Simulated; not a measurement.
# FeCo3: altered inputs and their outcomes

This session on FeCo3 sets out to alter the input in ways that users do by mistake, and trace each outcome to its cause.

Computed with an electronic-structure code (DFT r2SCAN, scalar-relativistic, plane waves, PAW, unless a step's input says otherwise).

1 further run of the same task is left out (it didn't finish). Runs told in other sessions of the task aren't counted.

## Step 1: The structure to begin with

Symmetry: Pm-3m, No. 221, cubic system. Conventional cell: a = 3.536 Å, b = 3.536 Å, c = 3.536 Å, α = 90.00°, β = 90.00°, γ = 90.00°. Fe (site symmetry m-3m) has 12 Co at 2.50 Å in its first shell of neighbours. Around Co (site symmetry 4/mmm) lie 4 Fe at 2.50 Å and 8 Co at 2.50 Å.

Coordinates:

```xyz
4
Lattice="3.5357 0.0000 0.0000 0.0000 3.5357 0.0000 0.0000 0.0000 3.5357" Properties=species:S:1:pos:R:3 pbc="T T T"
Fe    0.0000    0.0000    0.0000
Co    1.7679    1.7679    0.0000
Co    1.7679    0.0000    1.7679
Co    0.0000    1.7679    1.7679
```

Source of the structure: the Materials Project (structure only). It is taken as it stands there.

## Step 2: The base input

input.yaml

```yaml
crystal:
  lattice:
    - [3.53570262, 0.0, 0.0]
    - [0.0, 3.53570262, 0.0]
    - [0.0, 0.0, 3.53570262]
  atoms:
    - { symbol: Fe, position: [0.0, 0.0, 0.0], spin: 3.22 }
    - { symbol: Co, position: [0.5, 0.5, 0.0], spin: 2.09 }
    - { symbol: Co, position: [0.5, 0.0, 0.5], spin: 2.09 }
    - { symbol: Co, position: [0.0, 0.5, 0.5], spin: 2.09 }
basis:
  ecutwfc: 500
kpoints:
  mp_grid: { grid: [12, 12, 12] }
hamiltonian:
  xc: r2scan
scf:
  occupations: { method: gaussian, width: 0.1 }
output:
  forces: true
  stress: true
  eigenvalues: true
  populations: true
magnetization:
  spin_polarized: true
```

Its results, from an earlier run: -4970.1534 eV/atom at zero smearing, pressure 0.24 GPa, largest force 0.000 eV/Å, no gap on the mesh, site moments Fe +2.92, Co +1.90 (×3) μB, in 21 SCF cycles and 2 min.


## Step 3: Trial 1: an altered input

input.yaml, as its differences from that of step 2:

```diff
@@ -6,3 +6,3 @@
   atoms:
-    - { symbol: Fe, position: [0.0, 0.0, 0.0], spin: 3.22 }
+    - { symbol: Fe, position: [0.0, 0.0, 0.0], spin: 3.21 }
     - { symbol: Co, position: [0.5, 0.5, 0.0], spin: 2.09 }
@@ -13,3 +13,3 @@
 kpoints:
-  mp_grid: { grid: [12, 12, 12] }
+  mp_grid: { grid: [1, 1, 1] }
 hamiltonian:
```

Started as:

```console
> dft run input.yaml --threads 1 --pin off --max-ram 2560MiB --backend cpu --events-out ev --progress --plain --runs-dir out
```

Standard output:

```text
Warning: RAYON_NUM_THREADS=1 ignored (pool sized by the plan → 1); use --threads N
Engine: dft, aarch64-unknown-linux-gnu
Pseudopotentials: kind: paw
Pseudopotential: Fe, paw, valence charge 16, recommended cutoff 500 eV (meta_gga), Fe.paw
Pseudopotential: Co, paw, valence charge 17, recommended cutoff 500 eV (meta_gga), Co.paw
Functional definition: r2SCAN
  parameter k0 = 0.174
  parameter k1 = 0.065
  parameter a1 = 4.9479
  exchange = r2scan_x(k0 = k0, k1 = k1, a1 = a1)
  correlation = r2scan_c
Crystal: 4 atoms, lattice volume = 44.201 Å³
Basis set: ecut = 500 eV, 1141 PW (Γ), exchange–correlation on 108×108×108 points (64 copies of the dense FFT grid, shifted against one another)
Bands: 46, of which v1, the nominal top of the filled ones, is band 34 counted from 1 (33 counted from 0)
Symmetry: 48 space group operations
Space group: Pm-3m (ITA 221), of the structure as read, at distance tolerance 3.5e-5 Å
Magnetic group: BNS 221.92 (UNI 1594), of the structure as read, at distance tolerance 3.5e-5 Å
k-points: 1
Non-local potential: Fe, projectors of the file, l = 0: 3, l = 1: 2, l = 2: 3, l = 3: 1
Non-local potential: Co, projectors of the file, l = 0: 3, l = 1: 2, l = 2: 3, l = 3: 1
PAW form: soft (Blöchl's): semilocal exchange-correlation on the pseudo side does not see the compensation charge
PAW frozen core: Fe, regenerated for the run's functional (the file was generated under x = pbe(κ = 0.804, μ = 0.2195149727645171), c = pbe(β = 0.06672455060314922))
PAW frozen core: Co, regenerated for the run's functional (the file was generated under x = pbe(κ = 0.804, μ = 0.2195149727645171), c = pbe(β = 0.06672455060314922))
PAW one-centre angular grid: Fe, 590 points (default); XC on 160 Gauss nodes
PAW one-centre angular grid: Co, 590 points (default); XC on 160 Gauss nodes
Initial density: superposition of atomic densities (chi_scale 0.1, normalization cell)
Starting moments: Σ|m| = 9.48 μB on 4 of 4 sites
Initial wavefunctions: pseudopotential atomic-orbital guess
Functional: x = r2scan, c = r2scan; τ floored in thin density (d = 2e-4 eV/Å³)
SCF iter   1: F=—  HF=-19870.490412 eV  |F-HF|=—  |Δ(HF+E_count)|=         —  Δρ=1.63e-1 (↑8.50e-2 ↓1.63e-1)  dr2=2.13e0  dr2_τ=7.78e-2  dr2_m=5.90e0  M=13.000 μB ∫|m|=13.027 μB  β_m=0.81  ethr=3.10e-3  ⟨swp⟩=8.5  Hψ=360  notcnv=0
Mixer restart at iter 1: flushing history
preconditioner: auto → Resta (q_TF=auto, 2.924 Å⁻¹)  ε∞=14.0  [insulator: Δε(μ)=0.832 eV  Ē_g=9.152 eV  σ=0.100 eV  W_gap=0.77  n_scr=18 (ndim 8)  ℏωp=33.0 eV  f_vac=0.000  D(μ)=19.65/eV (n_scr^D=514)  ε∞_Penn≈14.0]
spin=Collinear: Resta preconditioning applied to the charge; magnetization (m = ρ↑ − ρ↓) channel mixes plain (no charge-response kernel on spin).
SCF iter   2: F=—  HF=-19871.119664 eV  |F-HF|=—  |Δ(HF+E_count)|=   6.29e-1  Δρ=2.19e-2 (↑2.19e-2 ↓2.08e-2)  dr2=1.27e-1  dr2_τ=2.98e-2  dr2_m=9.56e-2  M=13.000 μB ∫|m|=13.060 μB  β_m=1.00  ethr=3.10e-3  ⟨swp⟩=2.5  Hψ=163  notcnv=0  defer=7  κ⁻¹=1.0e0(r=1)
preconditioner: auto → Kerker (q_TF=auto, 2.924 Å⁻¹)  [metal: Δε(μ)=0.000 eV  Ē_g=9.569 eV  σ=0.100 eV  W_gap=0.00  n_scr=18 (ndim 8)  ℏωp=33.0 eV  f_vac=0.000  D(μ)=11.28/eV (n_scr^D=250)]
spin=Collinear: Kerker preconditioning applied to the charge; magnetization (m = ρ↑ − ρ↓) channel mixes plain (no charge-response kernel on spin).
SCF iter   3: F=—  HF=-19872.897074 eV  |F-HF|=—  |Δ(HF+E_count)|=         —  Δρ=6.44e-2 (↑1.05e-2 ↓6.44e-2)  dr2=1.07e0  dr2_τ=4.88e-3  dr2_m=4.23e-1  M=13.000 μB ∫|m|=13.147 μB  β_m=1.00  ethr=1.89e-4  ⟨swp⟩=3.0  Hψ=178  notcnv=0  defer=7
Mixer restart at iter 3: flushing history
SCF iter   4: F=—  HF=-19875.817712 eV  |F-HF|=—  |Δ(HF+E_count)|=    2.92e0  Δρ=8.72e-2 (↑3.53e-2 ↓8.72e-2)  dr2=3.18e0  dr2_τ=1.46e-2  dr2_m=3.56e-1  M=12.885 μB ∫|m|=12.992 μB  β_m=1.00  ethr=7.46e-5  ⟨swp⟩=3.0  Hψ=236  notcnv=0  defer=7
SCF iter   5: F=—  HF=-19875.628862 eV  |F-HF|=—  |Δ(HF+E_count)|=   1.89e-1  Δρ=2.79e-2 (↑2.36e-2 ↓2.79e-2)  dr2=6.88e-1  dr2_τ=3.32e-2  dr2_m=3.18e-3  M=13.000 μB ∫|m|=13.094 μB  β_m=1.00  ethr=7.46e-5  ⟨swp⟩=3.0  Hψ=230  notcnv=0  defer=7  κ⁻¹=1.0e0(r=1)
SCF iter   6: F=—  HF=-19875.853508 eV  |F-HF|=—  |Δ(HF+E_count)|=   2.25e-1  Δρ=1.08e-2 (↑8.71e-3 ↓1.08e-2)  dr2=1.22e-1  dr2_τ=8.49e-4  dr2_m=1.13e-3  M=13.000 μB ∫|m|=13.094 μB  β_m=1.00  ethr=7.46e-5  ⟨swp⟩=3.0  Hψ=199  notcnv=0  defer=7  κ⁻¹=6.9e-2(r=2)
SCF iter   7: F=—  HF=-19875.908577 eV  |F-HF|=—  |Δ(HF+E_count)|=   5.51e-2  Δρ=5.26e-3 (↑5.26e-3 ↓5.18e-3)  dr2=3.47e-2  dr2_τ=6.70e-4  dr2_m=1.15e-4  M=13.000 μB ∫|m|=13.094 μB  β_m=1.00  ethr=7.46e-5  ⟨swp⟩=2.0  Hψ=136  notcnv=0  defer=7  κ⁻¹=1.9e-3(r=3)
SCF iter   8: F=—  HF=-19875.895398 eV  |F-HF|=—  |Δ(HF+E_count)|=   1.32e-2  Δρ=3.41e-3 (↑3.41e-3 ↓2.86e-3)  dr2=4.57e-3  dr2_τ=1.46e-4  dr2_m=1.75e-3  M=12.901 μB ∫|m|=12.997 μB  β_m=1.00  ethr=5.18e-5  ⟨swp⟩=2.0  Hψ=153  notcnv=0  defer=7  κ⁻¹=1.3e-3(r=4)
[... 21 lines left out ...]
SCF 1 converged in 27 iterations: F = -19875.907255 eV  dr2 = 4.70e-8
Symmetry: 16 space group operations
Initial density: read from a saved state, or passed on in memory by an earlier SCF of this step, an earlier step, the calling program or the single point that the run made first
Starting moments: Σ|m| = 9.48 μB on 4 of 4 sites; this step starts from the density that it was given
[... 1 line left out ...]
SCF iter   1: F=—  HF=-19875.907255 eV  |F-HF|=—  |Δ(HF+E_count)|=         —  Δρ=9.15e-6 (↑7.12e-6 ↓9.15e-6)  dr2=4.70e-8  dr2_τ=1.28e-9  dr2_m=2.79e-9  M=12.989 μB ∫|m|=13.086 μB  ethr=1.49e-10  ⟨swp⟩=2.5  Hψ=1044  notcnv=0
preconditioner: auto → Resta (q_TF=auto, 2.924 Å⁻¹)  ε∞=10.9  [insulator: Δε(μ)=1.090 eV  Ē_g=10.476 eV  σ=0.100 eV  W_gap=0.50  n_scr=18 (ndim 8)  ℏωp=33.0 eV  f_vac=0.000  D(μ)=11.53/eV (n_scr^D=250)  ε∞_Penn≈10.9]
spin=Collinear: Resta preconditioning applied to the charge; magnetization (m = ρ↑ − ρ↓) channel mixes plain (no charge-response kernel on spin).
SCF iter   2: F=—  HF=-19875.978223 eV  |F-HF|=—  |Δ(HF+E_count)|=   7.10e-2  Δρ=1.80e-3 (↑1.80e-3 ↓1.63e-3)  dr2=2.09e-3  dr2_τ=1.19e-4  dr2_m=1.06e-4  M=12.998 μB ∫|m|=13.095 μB  ethr=1.49e-6  ⟨swp⟩=2.0  Hψ=431  notcnv=0
SCF iter   3: F=—  HF=-19875.978283 eV  |F-HF|=—  |Δ(HF+E_count)|=   5.99e-5  Δρ=7.65e-4 (↑2.61e-4 ↓7.65e-4)  dr2=2.57e-4  dr2_τ=2.06e-6  dr2_m=3.05e-5  M=12.999 μB ∫|m|=13.096 μB  ethr=1.49e-6  ⟨swp⟩=2.0  Hψ=264  notcnv=0
SCF iter   4: F=—  HF=-19875.978259 eV  |F-HF|=—  |Δ(HF+E_count)|=   2.42e-5  Δρ=1.99e-4 (↑5.18e-5 ↓1.99e-4)  dr2=1.97e-5  dr2_τ=8.57e-8  dr2_m=2.50e-6  M=12.999 μB ∫|m|=13.096 μB  ethr=5.91e-7  ⟨swp⟩=1.0  Hψ=192  notcnv=0
SCF iter   5: F=—  HF=-19875.978258 eV  |F-HF|=—  |Δ(HF+E_count)|=   7.66e-7  Δρ=8.90e-6 (↑8.90e-6 ↓6.48e-6)  dr2=6.19e-8  dr2_τ=4.05e-10  dr2_m=1.54e-9  M=12.999 μB ∫|m|=13.096 μB  ethr=1.49e-10  ⟨swp⟩=3.0  Hψ=286  notcnv=0
SCF iter   6: F=-19875.978258 eV  HF=-19875.978258 eV  |F-HF|=3.31e-10  |Δ(HF+E_count)|=   1.44e-9  Δρ=5.93e-7 (↑5.93e-7 ↓5.72e-7)  dr2=2.49e-10  dr2_τ=1.06e-11  dr2_m=1.41e-11  M=12.999 μB ∫|m|=13.096 μB  ethr=1.25e-10  ⟨swp⟩=2.0  Hψ=211  notcnv=0
SCF iter   7: F=-19875.978258 eV  HF=-19875.978258 eV  |F-HF|=3.13e-10  |Δ(HF+E_count)|=  2.91e-11  Δρ=5.74e-7 (↑5.74e-7 ↓5.25e-7)  dr2=2.22e-10  dr2_τ=1.07e-11  dr2_m=1.40e-11  M=12.999 μB ∫|m|=13.096 μB  ethr=1.00e-12  ⟨swp⟩=2.0  Hψ=329  notcnv=0
SCF 2 converged in 7 iterations: F = -19875.978258 eV  dr2 = 2.22e-10
Initial wavefunctions: those read from a saved state, or passed on in memory by an earlier step or the calling program
iter 1 solved again at ethr=1.00e-12 eV; its pass at ethr=3.10e-3 eV (dr2=2.16e-10 eV) is discarded
SCF iter   1: F=-19875.978258 eV  HF=-19875.978258 eV  |F-HF|=3.06e-10  |Δ(HF+E_count)|=         —  Δρ=5.76e-7 (↑5.76e-7 ↓5.25e-7)  dr2=2.23e-10  dr2_τ=1.07e-11  dr2_m=1.41e-11  M=12.999 μB ∫|m|=13.096 μB  β_m=1.20  ethr=1.00e-12  ⟨swp⟩=2.5  Hψ=365  notcnv=0
preconditioner: auto → Resta (q_TF=auto, 2.924 Å⁻¹)  ε∞=11.2  [insulator: Δε(μ)=0.480 eV  Ē_g=10.357 eV  σ=0.100 eV  W_gap=1.00  n_scr=18 (ndim 8)  ℏωp=33.0 eV  f_vac=0.000  D(μ)=0.05/eV (n_scr^D=0)  ε∞_Penn≈11.2]
spin=Collinear: Resta preconditioning applied to the charge; magnetization (m = ρ↑ − ρ↓) channel mixes plain (no charge-response kernel on spin).
SCF iter   2: F=-19875.978258 eV  HF=-19875.978258 eV  |F-HF|=6.11e-10  |Δ(HF+E_count)|=  5.09e-11  Δρ=1.08e-6 (↑2.41e-7 ↓1.08e-6)  dr2=8.70e-10  dr2_τ=3.16e-12  dr2_m=8.48e-11  M=12.999 μB ∫|m|=13.096 μB  ethr=1.00e-12  ⟨swp⟩=5.0  Hψ=249  notcnv=0
SCF 3 converged in 2 iterations: F = -19875.978258 eV  dr2 = 8.70e-10
SCF converged after 2 iterations
Magnetization: 12.9991 μB (39.9995 up, 27.0005 down)
Absolute magnetization: 13.0955 μB (∫|ρ↑−ρ↓|, with the PAW one-centre terms)
Spin contamination: 0.0636 ħ² per cell (⟨S²⟩ above its minimum at these occupations)
Per-site moments (μB) at R_I (Å): [(3.699885784621147, 1.0312992107801802), (2.6272719688216895, 1.0312992107801802), (2.62727196882169, 1.0312992107801802), (2.6976702432009256, 1.0312992107801802)]
Free energy (F): -19875.978258 eV
Harris-Foulkes:  -19875.978258 eV  (|F-HF|=6.11e-10)
Internal energy: -19875.978002 eV  (E = F + TS)
E sigma→0 (E₀):  -19875.978130 eV
Entropy (-TS):   -0.000256 eV (-0.064 meV/atom)
Fermi energy:    20.062112 eV
--- Per-component energies (eV) ---
  E_band       = -1029.587516
  E_kinetic    = 1708.307315
  E_local      = -10640.996363  (includes V_loc(G=0)·N_el)
  E_nonlocal   = 1607.726334
  E_hartree    = 4472.841552
  E_xc         = -585.701302
  E_vxc        = -856.703340  (∫ρ·V_xc dr)
  E_paw        = -5955.933651  (= ΣΔE_a)
  E_vpaw       = -1849.499692  (= ΣTr[D̂ρ^β])
  E_aug_tail   = 0.000379  (compensation charges beyond the density's cutoff)
  E_vtau       = 55.894438  (kinetic-family band-sum trace: ∫τ·v_τ [+ j·A + Jᵃ·Aᵃ] dr)
  E_ewald      = -10481.047173
  E_core_change = -1.175094  (= ΣΔE_core)
  E_smearing   = -0.000256  (= −TS)
  E_closure    = 0.000000  (closes the sum)
  Σ components = -19875.978258   (vs F -19875.978258, Δ=0.00e0)
--- Forces (eV/Å), atoms counted from 1 ---
  atom   1  Fe    -0.00000000     0.00000000     0.00000000
  atom   2  Co     0.00000000     0.00000000     0.00000000
  atom   3  Co    -0.00000000     0.00000000     0.00000000
  atom   4  Co    -0.00000000     0.00000000     0.00000000
  max |Σ_I F_I| component: 1.01e-27 eV/Å
--- Stress (GPa, compression-positive) ---
       11.692472      -0.000000       0.000000
       -0.000000      28.138571       0.000000
        0.000000       0.000000      28.138571
  P = ⅓ Tr σ = 22.6565 GPa (226.565 kbar)
--- Band table (eV) ---
  k-point 0 ↑: bands = ["-81.7767", "-81.4758", "-81.4440", "-74.2161", "-43.9527", "-43.7426", "-43.7160", "-43.4520", "-43.4520", "-43.1058", "-43.1058", "-42.9620", "-42.9620", "-38.9375", "-38.8771", "-38.8771", "8.2866", "12.4216", "12.4640", "12.8220", "12.8220", "12.9398", "12.9576", "15.0225", "15.0225", "15.1991", "16.0320", "16.4313", "16.8988", "17.0810", "17.2519", "17.2519", "17.4227", "17.4735", "17.4735", "17.6080", "17.6158", "19.7199", "19.8148", "19.8148", "27.8625", "27.9332", "28.2184", "32.7444", "32.9170", "32.9170"]
  k-point 0 ↓: bands = ["-77.9310", "-77.7373", "-77.7056", "-68.9599", "-39.8745", "-39.8260", "-39.8260", "-39.6423", "-39.6242", "-39.6242", "-39.6155", "-39.4899", "-39.4899", "-33.6989", "-33.6989", "-33.6915", "10.0260", "14.8336", "14.9684", "15.0947", "16.2039", "16.2039", "16.5016", "18.3500", "18.3500", "18.7493", "19.7738", "20.2950", "20.9308", "20.9308", "21.1998", "21.4004", "21.5162", "21.5190", "21.5547", "21.5547", "21.6061", "22.4889", "22.5302", "22.5302", "30.1623", "30.1869", "30.3042", "34.4390", "34.4834", "34.4834"]
--- Löwdin populations: 4 sites ---
  site symbol       q [e]    m [muB]
     0     Fe     15.2070     3.3310
     1     Co     16.2475     2.2216
     2     Co     16.2475     2.2216
     3     Co     16.2256     2.2715
  spilling = 0.045857 (of n_electrons = 67.000000)
```

It took 23 s on 1 thread of Arm Neoverse V1, shared host; peak memory 0.39 GiB.

Cause: The run finishes without an error. The fault is one k-point for a metal. One point can't sample a Fermi surface. It gives an energy at zero smearing 1.16 eV per atom above the sound run's, a pressure of 22.7 GPa against 0.2, a gap of 0.48 eV where the sound run has none and site moments Fe +3.70, Co +2.63 (×2), Co +2.70 μB against Fe +2.92, Co +1.90 (×3). The cure is a converged mesh.

(Part 1 of 3 ends here.)
